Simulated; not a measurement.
**Cd²⁺ in [Kr] 4d10: an all-electron calculation**

What are the levels of the cadmium ion Cd2+, how large are its shells, and how does its energy divide?

The numbers are computed with a radial shooting solver on a logarithmic mesh, Libxc functionals (Dirac Kohn-Sham, PBE, spin-unpolarised, spherical densities, finite nucleus), except any that are marked as measured or tabulated.

## Step 1: Starting point

```
element            : cadmium (Z = 48)
charge             : +2
electrons          : 46
configuration      : [Kr] 4d10
nuclear rms radius : 4.6087 fm
```

The outer shells:

Cd²⁺
```
[Kr] core
4d [↑↓][↑↓][↑↓][↑↓][↑↓]
```

## Step 2: The run

The run's settings:

```text
Z 48
configuration [Kr] 4d10
relativity Dirac
functional pbe,pbe
spin unpolarised
j_filling energy
nucleus finite rms 4.6087 fm
c 137.035999084
```

What does the calculation give?

The runs gave:

```
                        quantity                   value
                    total energy     -5594.93839 hartree
exchange-correlation share of it                  2.76 %
                            −T/E                  1.0486
          highest occupied level       4d5/2, -30.153 eV
    most extended occupied level  4d5/2, <r> = 1.26 bohr
 radius at density 0.001 e/bohr³               3.24 bohr
    maxima of the radial density                       4
         ionisation energy, NIST         37.47 (exp.) eV
```

**Reading.** 4 principal shells are occupied and 4 maxima appear in the radial density. −T/E is 1.049: with relativity the kinetic term as defined here no longer equals −E. Minus the highest eigenvalue, 30.153 eV, is 80 % of the tabulated ionisation energy (37.47 eV); the potential of a semilocal functional falls off too fast, so its top eigenvalue is too shallow. 

**Sources of the measured values.**

NIST reports: ionisation energy of Cd²⁺ 37.468 ± 0.006 eV.

The run behind this took 0.12 s (wall time) on one thread (processor not recorded).
